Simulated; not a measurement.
# ZrSi: single points about a listed cell

How do energy, forces, pressure and gap of ZrSi change under further strains and shifts, distortions that keep the symmetry, other functionals? Each case is one self-consistent run.

Computed with an electronic-structure code (DFT PBE, scalar-relativistic, plane waves, PAW, unless a step's input says otherwise).

## Step 1: Starting point

It takes space group I4_1/amd (No. 141, tetragonal). The conventional cell has a = 5.187 Å, b = 5.187 Å, c = 5.612 Å, α = 90.00°, β = 90.00°, γ = 90.00°. Around Zr (site symmetry -4m2) lie 6 Si at 2.81 to 2.95 Å and 4 Zr at 2.95 Å. Around Si (site symmetry -4m2) lie 6 Zr at 2.81 to 2.95 Å.

Structure file:

```xyz
4
Lattice="-2.5936 2.5936 2.8062 2.5936 -2.5936 2.8062 2.5936 2.5936 -2.8062" Properties=species:S:1:pos:R:3 pbc="T T T"
Zr    0.0000    2.5936    1.4031
Zr    0.0000    0.0000    0.0000
Si    2.5936    0.0000    1.4031
Si    0.0000    0.0000    2.8062
```

The structure comes from the Materials Project (structure only).

## Step 2: Strain and moves within the space group

The change: strain xx, yy, zz, yz, xz, xy = -5.4, -5.4, +3.6, +0.0, +0.0, +0.0 %.

File input.yaml:

```yaml
crystal:
  lattice:
    - [-2.4545491492, 2.4545491492, 2.9083165019]
    - [2.4545491492, -2.4545491492, 2.9083165019]
    - [2.4545491492, 2.4545491492, -2.9083165019]
  atoms:
    - { symbol: Zr, position: [0.75, 0.25, 0.5] }
    - { symbol: Zr, position: [0.0, 0.0, 0.0] }
    - { symbol: Si, position: [0.25, 0.75, 0.5] }
    - { symbol: Si, position: [0.5, 0.5, 0.0] }
basis:
  ecutwfc: 420
kpoints:
  mp_grid: { grid: [12, 12, 12] }
hamiltonian:
  xc: pbe
scf:
  occupations: { method: gaussian, width: 0.1 }
output:
  forces: true
  stress: true
  eigenvalues: true
```

Standard output, shortened:

```text
Warning: RAYON_NUM_THREADS=1 ignored (pool sized by the plan → 1); use --threads N
[...]
Pseudopotentials: kind: paw
Pseudopotential: Zr, paw, valence charge 12, recommended cutoff 420 eV (normal), Zr.paw
Pseudopotential: Si, paw, valence charge 4, recommended cutoff 420 eV (normal), Si.paw
Functional definition: PBE
[...]
Crystal: 4 atoms, lattice volume = 70.088 Å³
Basis set: ecut = 420 eV, 1389 PW (Γ), exchange–correlation on 64×64×64 points (8 copies of the dense FFT grid, shifted against one another)
Bands: 20, of which v1, the nominal top of the filled ones, is band 16 counted from 1 (15 counted from 0)
Symmetry: 16 space group operations
Space group: I41/amd (ITA 141), of the structure as read, at distance tolerance 4.1e-5 Å
k-points: 163 of 1728
[...]
SCF iter   1: F=—  HF=-9639.364825 eV  |F-HF|=—  |Δ(HF+E_count)|=         —  Δρ=5.05e-3  dr2=3.18e-2  ethr=1.77e-3  ⟨swp⟩=5.2  Hψ=15693  notcnv=0
[...]
SCF iter   6: F=-9639.360744 eV  HF=-9639.360744 eV  |F-HF|=3.09e-10  |Δ(HF+E_count)|=   1.07e-8  Δρ=3.61e-6  dr2=4.94e-9  ethr=2.56e-10  ⟨swp⟩=2.2  Hψ=12409  notcnv=0
[...]
SCF converged after 6 iterations
Free energy (F): -9639.360744 eV
[...]
E sigma→0 (E₀):  -9639.351778 eV
Entropy (-TS):   -0.017932 eV (-4.483 meV/atom)
Fermi energy:    13.666614 eV
[...]
--- Forces (eV/Å), atoms counted from 1 ---
  atom   1  Zr     0.00000000     0.00000000     0.00000000
  atom   2  Zr     0.00000000     0.00000000     0.00000000
  atom   3  Si     0.00000000     0.00000000     0.00000000
  atom   4  Si    -0.00000000     0.00000000     0.00000000
[...]
--- Stress (GPa, compression-positive) ---
        6.632908       0.000000      -0.000000
        0.000000       6.632908       0.000000
       -0.000000       0.000000      -0.802128
  P = ⅓ Tr σ = 4.1546 GPa (41.546 kbar)
--- Band table (eV; the first three rows and the last of 163) ---
  k-point 0: bands = ["-34.9319", "-34.5790", "-13.3163", "-13.3163", "-13.1485", "-12.7020", "-12.5193", "-12.5193", "2.8785", "9.8656", "10.5598", "10.5598", "11.1050", "11.3697", "11.9760", "11.9760", "12.2928", "13.6504", "16.0338", "16.3103"]
[...]
```

Wall time 11 s (1 thread of an Arm CPU, shared host); peak memory 0.46 GiB.

## Step 3: A distortion that keeps the symmetry

Against the listed cell: strain xx, yy, zz, yz, xz, xy = -2.7, -2.7, +0.3, +0.0, +0.0, +0.0 %.

Edit input.yaml of step 2 so:

```diff
@@ -2,5 +2,5 @@
   lattice:
-    - [-2.4545491492, 2.4545491492, 2.9083165019]
-    - [2.4545491492, -2.4545491492, 2.9083165019]
-    - [2.4545491492, 2.4545491492, -2.9083165019]
+    - [-2.5224760308, 2.5224760308, 2.8134380008]
+    - [2.5224760308, -2.5224760308, 2.8134380008]
+    - [2.5224760308, 2.5224760308, -2.8134380008]
   atoms:
```

Standard output, shortened:

```text
Warning: RAYON_NUM_THREADS=1 ignored (pool sized by the plan → 1); use --threads N
[...]
[... 4 set-up lines as earlier in the session ...]
[...]
Crystal: 4 atoms, lattice volume = 71.606 Å³
Basis set: ecut = 420 eV, 1405 PW (Γ), exchange–correlation on 64×64×64 points (8 copies of the dense FFT grid, shifted against one another)
Bands: 20, of which v1, the nominal top of the filled ones, is band 16 counted from 1 (15 counted from 0)
[... 1 set-up line as earlier in the session ...]
Space group: I41/amd (ITA 141), of the structure as read, at distance tolerance 4.2e-5 Å
k-points: 163 of 1728
[...]
SCF iter   1: F=—  HF=-9639.489144 eV  |F-HF|=—  |Δ(HF+E_count)|=         —  Δρ=5.35e-3  dr2=3.39e-2  ethr=1.77e-3  ⟨swp⟩=5.2  Hψ=15700  notcnv=0
[...]
SCF converged after 6 iterations
Free energy (F): -9639.484535 eV
[...]
E sigma→0 (E₀):  -9639.476416 eV
Entropy (-TS):   -0.016239 eV (-4.060 meV/atom)
Fermi energy:    13.347601 eV
[...]
--- Forces (eV/Å), atoms counted from 1 ---
  atom   1  Zr    -0.00000000     0.00000000    -0.00000000
  atom   2  Zr     0.00000000    -0.00000000     0.00000000
  atom   3  Si    -0.00000000    -0.00000000     0.00000000
  atom   4  Si     0.00000000     0.00000000    -0.00000000
[...]
--- Stress (GPa, compression-positive) ---
        4.297908       0.000000       0.000000
        0.000000       4.297908       0.000000
        0.000000       0.000000       2.984942
  P = ⅓ Tr σ = 3.8603 GPa (38.603 kbar)
--- Band table (eV; the first three rows and the last of 163) ---
  k-point 0: bands = ["-35.3196", "-35.0103", "-13.6902", "-13.6902", "-13.4949", "-13.1507", "-12.9324", "-12.9324", "2.6697", "9.0876", "10.3200", "10.3200", "10.9941", "11.0076", "11.6826", "11.6826", "12.1174", "14.1095", "15.4073", "15.5612"]
[...]
```

Wall time 11 s (1 thread of an Arm CPU, shared host); peak memory 0.46 GiB.

## Step 4: Strain and moves within the space group

The change: strain xx, yy, zz, yz, xz, xy = +4.1, +4.1, +5.6, +0.0, +0.0, +0.0 %.

Edit input.yaml of step 3 so:

```diff
@@ -2,5 +2,5 @@
   lattice:
-    - [-2.5224760308, 2.5224760308, 2.8134380008]
-    - [2.5224760308, -2.5224760308, 2.8134380008]
-    - [2.5224760308, 2.5224760308, -2.8134380008]
+    - [-2.6991014847, 2.6991014847, 2.9624486014]
+    - [2.6991014847, -2.6991014847, 2.9624486014]
+    - [2.6991014847, 2.6991014847, -2.9624486014]
   atoms:
```

Standard output, shortened:

```text
Warning: RAYON_NUM_THREADS=1 ignored (pool sized by the plan → 1); use --threads N
[...]
[... 4 set-up lines as earlier in the session ...]
[...]
Crystal: 4 atoms, lattice volume = 86.328 Å³
Basis set: ecut = 420 eV, 1665 PW (Γ), exchange–correlation on 72×72×72 points (8 copies of the dense FFT grid, shifted against one another)
Bands: 20, of which v1, the nominal top of the filled ones, is band 16 counted from 1 (15 counted from 0)
[... 1 set-up line as earlier in the session ...]
Space group: I41/amd (ITA 141), of the structure as read, at distance tolerance 4.4e-5 Å
k-points: 163 of 1728
[...]
SCF iter   1: F=—  HF=-9639.059167 eV  |F-HF|=—  |Δ(HF+E_count)|=         —  Δρ=4.45e-3  dr2=3.43e-2  ethr=1.77e-3  ⟨swp⟩=5.2  Hψ=15276  notcnv=0
[...]
SCF converged after 6 iterations
Free energy (F): -9639.053907 eV
[...]
E sigma→0 (E₀):  -9639.044386 eV
Entropy (-TS):   -0.019042 eV (-4.760 meV/atom)
Fermi energy:    10.661871 eV
[...]
--- Forces (eV/Å), atoms counted from 1 ---
  atom   1  Zr     0.00000000     0.00000000     0.00000000
  atom   2  Zr     0.00000000     0.00000000     0.00000000
  atom   3  Si     0.00000000     0.00000000     0.00000000
  atom   4  Si     0.00000000     0.00000000     0.00000000
[...]
--- Stress (GPa, compression-positive) ---
       -8.865225       0.000000       0.000000
        0.000000      -8.865225       0.000000
       -0.000000      -0.000000     -16.622576
  P = ⅓ Tr σ = -11.4510 GPa (-114.510 kbar)
--- Band table (eV; the first three rows and the last of 163) ---
  k-point 0: bands = ["-38.4218", "-38.2746", "-16.6136", "-16.6136", "-16.4963", "-16.2981", "-16.1698", "-16.1698", "0.9098", "6.1307", "8.2583", "8.2583", "8.6195", "8.9797", "9.3260", "9.3260", "9.4666", "11.2997", "11.9831", "12.2830"]
[...]
```

Wall time 13 s (1 thread of an Arm CPU, shared host); peak memory 0.5 GiB.

## Step 5: Strain and moves within the space group

The change: strain xx, yy, zz, yz, xz, xy = +0.2, +0.2, +6.2, +0.0, +0.0, +0.0 %.

Edit input.yaml of step 4 so:

```diff
@@ -2,5 +2,5 @@
   lattice:
-    - [-2.6991014847, 2.6991014847, 2.9624486014]
-    - [2.6991014847, -2.6991014847, 2.9624486014]
-    - [2.6991014847, 2.6991014847, -2.9624486014]
+    - [-2.5985468761, 2.5985468761, 2.9799313894]
+    - [2.5985468761, -2.5985468761, 2.9799313894]
+    - [2.5985468761, 2.5985468761, -2.9799313894]
   atoms:
```

Standard output, shortened:

```text
Warning: RAYON_NUM_THREADS=1 ignored (pool sized by the plan → 1); use --threads N
[...]
[... 4 set-up lines as earlier in the session ...]
[...]
Crystal: 4 atoms, lattice volume = 80.487 Å³
Basis set: ecut = 420 eV, 1577 PW (Γ), exchange–correlation on 64×64×64 points (8 copies of the dense FFT grid, shifted against one another)
Bands: 20, of which v1, the nominal top of the filled ones, is band 16 counted from 1 (15 counted from 0)
[... 1 set-up line as earlier in the session ...]
Space group: I41/amd (ITA 141), of the structure as read, at distance tolerance 4.3e-5 Å
k-points: 163 of 1728
[...]
SCF iter   1: F=—  HF=-9639.288495 eV  |F-HF|=—  |Δ(HF+E_count)|=         —  Δρ=5.09e-3  dr2=4.27e-2  ethr=1.77e-3  ⟨swp⟩=5.2  Hψ=15390  notcnv=0
[...]
SCF converged after 6 iterations
Free energy (F): -9639.281314 eV
[...]
E sigma→0 (E₀):  -9639.271407 eV
Entropy (-TS):   -0.019814 eV (-4.953 meV/atom)
Fermi energy:    11.599222 eV
[...]
--- Forces (eV/Å), atoms counted from 1 ---
  atom   1  Zr     0.00000000     0.00000000     0.00000000
  atom   2  Zr     0.00000000     0.00000000     0.00000000
  atom   3  Si     0.00000000    -0.00000000     0.00000000
  atom   4  Si    -0.00000000     0.00000000     0.00000000
[...]
--- Stress (GPa, compression-positive) ---
       -4.880262       0.000000       0.000000
        0.000000      -4.880262       0.000000
        0.000000       0.000000     -14.181092
  P = ⅓ Tr σ = -7.9805 GPa (-79.805 kbar)
--- Band table (eV; the first three rows and the last of 163) ---
  k-point 0: bands = ["-37.2985", "-37.0953", "-15.5462", "-15.5462", "-15.4255", "-15.1453", "-14.9994", "-14.9994", "1.5270", "7.4238", "8.9765", "8.9765", "9.3768", "9.7664", "10.1415", "10.1415", "10.3241", "11.8516", "13.5189", "13.6110"]
[...]
```

Run time: 12 s. Hardware: 1 thread of an Arm CPU, shared host; peak memory 0.48 GiB.

## Step 6: A distortion that keeps the symmetry

What differs from the listed cell: strain xx, yy, zz, yz, xz, xy = +2.0, +2.0, -1.0, +0.0, +0.0, +0.0 %.

Edit input.yaml of step 5 so:

```diff
@@ -2,5 +2,5 @@
   lattice:
-    - [-2.5985468761, 2.5985468761, 2.9799313894]
-    - [2.5985468761, -2.5985468761, 2.9799313894]
-    - [2.5985468761, 2.5985468761, -2.9799313894]
+    - [-2.6456469971, 2.6456469971, 2.7783321136]
+    - [2.6456469971, -2.6456469971, 2.7783321136]
+    - [2.6456469971, 2.6456469971, -2.7783321136]
   atoms:
```

Standard output, shortened:

```text
Warning: RAYON_NUM_THREADS=1 ignored (pool sized by the plan → 1); use --threads N
[...]
[... 4 set-up lines as earlier in the session ...]
[...]
Crystal: 4 atoms, lattice volume = 77.787 Å³
Basis set: ecut = 420 eV, 1521 PW (Γ), exchange–correlation on 64×64×64 points (8 copies of the dense FFT grid, shifted against one another)
Bands: 20, of which v1, the nominal top of the filled ones, is band 16 counted from 1 (15 counted from 0)
[... 2 set-up lines as earlier in the session ...]
k-points: 163 of 1728
[...]
SCF iter   1: F=—  HF=-9639.494017 eV  |F-HF|=—  |Δ(HF+E_count)|=         —  Δρ=5.01e-3  dr2=3.20e-2  ethr=1.77e-3  ⟨swp⟩=5.1  Hψ=15433  notcnv=0
[...]
SCF converged after 6 iterations
Free energy (F): -9639.489518 eV
[...]
E sigma→0 (E₀):  -9639.480749 eV
Entropy (-TS):   -0.017537 eV (-4.384 meV/atom)
Fermi energy:    12.106009 eV
[...]
--- Forces (eV/Å), atoms counted from 1 ---
  atom   1  Zr     0.00000000     0.00000000     0.00000000
  atom   2  Zr     0.00000000     0.00000000     0.00000000
  atom   3  Si     0.00000000     0.00000000     0.00000000
  atom   4  Si    -0.00000000    -0.00000000     0.00000000
[...]
--- Stress (GPa, compression-positive) ---
       -3.530411       0.000000       0.000000
        0.000000      -3.530411       0.000000
        0.000000       0.000000       0.430586
  P = ⅓ Tr σ = -2.2101 GPa (-22.101 kbar)
--- Band table (eV; the first three rows and the last of 163) ---
  k-point 0: bands = ["-36.7303", "-36.5194", "-15.0245", "-15.0245", "-14.8392", "-14.6173", "-14.4285", "-14.4285", "1.8561", "7.4042", "9.4028", "9.4028", "10.0027", "10.0423", "10.6179", "10.6179", "11.0320", "13.4979", "13.5059", "13.8371"]
[...]
```

Wall time 15 s (1 thread of an Arm CPU, shared host); peak memory 0.48 GiB.

## Step 7: Functional and cell changed: r2SCAN

Against the listed cell: strain xx, yy, zz, yz, xz, xy = +3.9, +3.9, +3.9, +0.0, +0.0, +0.0 %.

File input.yaml:

```yaml
crystal:
  lattice:
    - [-2.6954704181, 2.6954704181, 2.916426495]
    - [2.6954704181, -2.6954704181, 2.916426495]
    - [2.6954704181, 2.6954704181, -2.916426495]
  atoms:
    - { symbol: Zr, position: [0.75, 0.25, 0.5] }
    - { symbol: Zr, position: [0.0, 0.0, 0.0] }
    - { symbol: Si, position: [0.25, 0.75, 0.5] }
    - { symbol: Si, position: [0.5, 0.5, 0.0] }
basis:
  ecutwfc: 500
kpoints:
  mp_grid: { grid: [12, 12, 12] }
hamiltonian:
  xc: r2scan
scf:
  occupations: { method: gaussian, width: 0.1 }
output:
  forces: true
  stress: true
  eigenvalues: true
```

Standard output, shortened:

```text
Warning: RAYON_NUM_THREADS=1 ignored (pool sized by the plan → 1); use --threads N
[...]
[... 1 set-up line as earlier in the session ...]
Pseudopotential: Zr, paw, valence charge 12, recommended cutoff 500 eV (meta_gga), Zr.paw
Pseudopotential: Si, paw, valence charge 4, recommended cutoff 500 eV (meta_gga), Si.paw
Functional definition: r2SCAN
[...]
Crystal: 4 atoms, lattice volume = 84.758 Å³
Basis set: ecut = 500 eV, 2171 PW (Γ), exchange–correlation on 144×144×144 points (64 copies of the dense FFT grid, shifted against one another)
Bands: 20, of which v1, the nominal top of the filled ones, is band 16 counted from 1 (15 counted from 0)
[... 2 set-up lines as earlier in the session ...]
k-points: 163 of 1728
[...]
SCF converged after 7 iterations
Free energy (F): -9667.810374 eV
[...]
E sigma→0 (E₀):  -9667.801693 eV
Entropy (-TS):   -0.017363 eV (-4.341 meV/atom)
Fermi energy:    10.977646 eV
[...]
--- Forces (eV/Å), atoms counted from 1 ---
  atom   1  Zr     0.00000000    -0.00000000    -0.00000000
  atom   2  Zr    -0.00000000    -0.00000000     0.00000000
  atom   3  Si    -0.00000000     0.00000000     0.00000000
  atom   4  Si     0.00000000     0.00000000    -0.00000000
[...]
--- Stress (GPa, compression-positive) ---
       -8.391524       0.000000       0.000000
        0.000000      -8.391524      -0.000000
        0.000000      -0.000000     -15.587116
  P = ⅓ Tr σ = -10.7901 GPa (-107.901 kbar)
--- Band table (eV; the first three rows and the last of 163) ---
  k-point 0: bands = ["-39.8380", "-39.6700", "-17.3663", "-17.3663", "-17.2217", "-17.0164", "-16.8718", "-16.8718", "0.5014", "6.2062", "8.3332", "8.3332", "8.6780", "9.2089", "9.4893", "9.4893", "9.6205", "11.9547", "12.5152", "12.6528"]
[...]
```

Wall time 31 s (1 thread of an Arm CPU, shared host); peak memory 0.74 GiB.

## Step 8: Functional and cell changed: r2SCAN

The change: strain xx, yy, zz, yz, xz, xy = -6.3, -6.3, +2.7, +0.0, +0.0, +0.0 %.

Edit input.yaml of step 7 so:

```diff
@@ -2,5 +2,5 @@
   lattice:
-    - [-2.6954704181, 2.6954704181, 2.916426495]
-    - [2.6954704181, -2.6954704181, 2.916426495]
-    - [2.6954704181, 2.6954704181, -2.916426495]
+    - [-2.4304025563, 2.4304025563, 2.8821905378]
+    - [2.4304025563, -2.4304025563, 2.8821905378]
+    - [2.4304025563, 2.4304025563, -2.8821905378]
   atoms:
```

Standard output, shortened:

```text
Warning: RAYON_NUM_THREADS=1 ignored (pool sized by the plan → 1); use --threads N
[...]
[... 4 set-up lines as earlier in the session ...]
[...]
Crystal: 4 atoms, lattice volume = 68.099 Å³
Basis set: ecut = 500 eV, 1699 PW (Γ), exchange–correlation on 144×144×144 points (64 copies of the dense FFT grid, shifted against one another)
Bands: 20, of which v1, the nominal top of the filled ones, is band 16 counted from 1 (15 counted from 0)
[... 2 set-up lines as earlier in the session ...]
k-points: 163 of 1728
[...]
SCF converged after 7 iterations
Free energy (F): -9667.984033 eV
[...]
E sigma→0 (E₀):  -9667.976537 eV
Entropy (-TS):   -0.014990 eV (-3.748 meV/atom)
Fermi energy:    14.212003 eV
[...]
--- Forces (eV/Å), atoms counted from 1 ---
  atom   1  Zr     0.00000000     0.00000000     0.00000000
  atom   2  Zr     0.00000000    -0.00000000     0.00000000
  atom   3  Si    -0.00000000     0.00000000     0.00000000
  atom   4  Si    -0.00000000    -0.00000000     0.00000000
[...]
--- Stress (GPa, compression-positive) ---
        8.469419      -0.000000      -0.000000
       -0.000000       8.469419      -0.000000
        0.000000       0.000000       1.581360
  P = ⅓ Tr σ = 6.1734 GPa (61.734 kbar)
--- Band table (eV; the first three rows and the last of 163) ---
  k-point 0: bands = ["-36.1182", "-35.7048", "-13.8591", "-13.8591", "-13.6623", "-13.1755", "-12.9728", "-12.9728", "2.5736", "10.3256", "10.7226", "10.7226", "11.3149", "11.6953", "12.2641", "12.2641", "12.6017", "14.3226", "16.6995", "17.1370"]
[...]
```

It took 27 s on 1 thread of an Arm CPU, shared host; peak memory 0.7 GiB.

## Step 9: Strain and moves within the space group

What differs from the listed cell: strain xx, yy, zz, yz, xz, xy = +2.7, +2.7, +5.7, +0.0, +0.0, +0.0 %.

File input.yaml:

```yaml
crystal:
  lattice:
    - [-2.6633614149, 2.6633614149, 2.9658721971]
    - [2.6633614149, -2.6633614149, 2.9658721971]
    - [2.6633614149, 2.6633614149, -2.9658721971]
  atoms:
    - { symbol: Zr, position: [0.75, 0.25, 0.5] }
    - { symbol: Zr, position: [0.0, 0.0, 0.0] }
    - { symbol: Si, position: [0.25, 0.75, 0.5] }
    - { symbol: Si, position: [0.5, 0.5, 0.0] }
basis:
  ecutwfc: 420
kpoints:
  mp_grid: { grid: [12, 12, 12] }
hamiltonian:
  xc: pbe
scf:
  occupations: { method: gaussian, width: 0.1 }
output:
  forces: true
  stress: true
  eigenvalues: true
```

Standard output, shortened:

```text
Warning: RAYON_NUM_THREADS=1 ignored (pool sized by the plan → 1); use --threads N
[...]
[... 4 set-up lines as earlier in the session ...]
[...]
Crystal: 4 atoms, lattice volume = 84.154 Å³
Basis set: ecut = 420 eV, 1625 PW (Γ), exchange–correlation on 72×72×72 points (8 copies of the dense FFT grid, shifted against one another)
Bands: 20, of which v1, the nominal top of the filled ones, is band 16 counted from 1 (15 counted from 0)
[... 2 set-up lines as earlier in the session ...]
k-points: 163 of 1728
[...]
SCF iter   1: F=—  HF=-9639.165899 eV  |F-HF|=—  |Δ(HF+E_count)|=         —  Δρ=4.69e-3  dr2=3.77e-2  ethr=1.77e-3  ⟨swp⟩=5.2  Hψ=15349  notcnv=0
[...]
SCF converged after 6 iterations
Free energy (F): -9639.159949 eV
[...]
E sigma→0 (E₀):  -9639.149625 eV
Entropy (-TS):   -0.020647 eV (-5.162 meV/atom)
Fermi energy:    10.999879 eV
[...]
--- Forces (eV/Å), atoms counted from 1 ---
  atom   1  Zr     0.00000000     0.00000000     0.00000000
  atom   2  Zr     0.00000000     0.00000000     0.00000000
  atom   3  Si     0.00000000     0.00000000     0.00000000
  atom   4  Si     0.00000000     0.00000000     0.00000000
[...]
--- Stress (GPa, compression-positive) ---
       -7.490067       0.000000      -0.000000
        0.000000      -7.490067      -0.000000
        0.000000       0.000000     -15.844232
  P = ⅓ Tr σ = -10.2748 GPa (-102.748 kbar)
--- Band table (eV; the first three rows and the last of 163) ---
  k-point 0: bands = ["-38.0185", "-37.8529", "-16.2299", "-16.2299", "-16.1111", "-15.8869", "-15.7502", "-15.7502", "1.1300", "6.5829", "8.5146", "8.5146", "8.8950", "9.2584", "9.6158", "9.6158", "9.7756", "11.5171", "12.5164", "12.7522"]
[...]
```

Wall time 13 s (1 thread of an Arm CPU, shared host); peak memory 0.5 GiB.

## Step 10: Results

```
step                                     case  energy (meV/atom)  pressure (GPa)  largest force (eV/Å)  gap on the mesh (eV)
   2  strain and moves within the space group               +0.0             4.2                  0.00                  0.00
   3     a distortion that keeps the symmetry              -31.2             3.9                  0.00                  0.00
   4  strain and moves within the space group              +76.8           -11.5                  0.00                  0.00
   5  strain and moves within the space group              +20.1            -8.0                  0.00                  0.00
   6     a distortion that keeps the symmetry              -32.2            -2.2                  0.00                  0.00
   7      functional and cell changed: r2SCAN                n/a           -10.8                  0.00                  0.00
   8      functional and cell changed: r2SCAN                n/a             6.2                  0.00                  0.00
   9  strain and moves within the space group              +50.5           -10.3                  0.00                  0.00
```

Energies are counted from step 2, with the smearing taken to zero. Other atoms or functionals have another zero of energy (n/a). A gap of 0.00 means none on the mesh at this level.

In words: The distorted cells of the listed formula and level show no gap on the mesh.
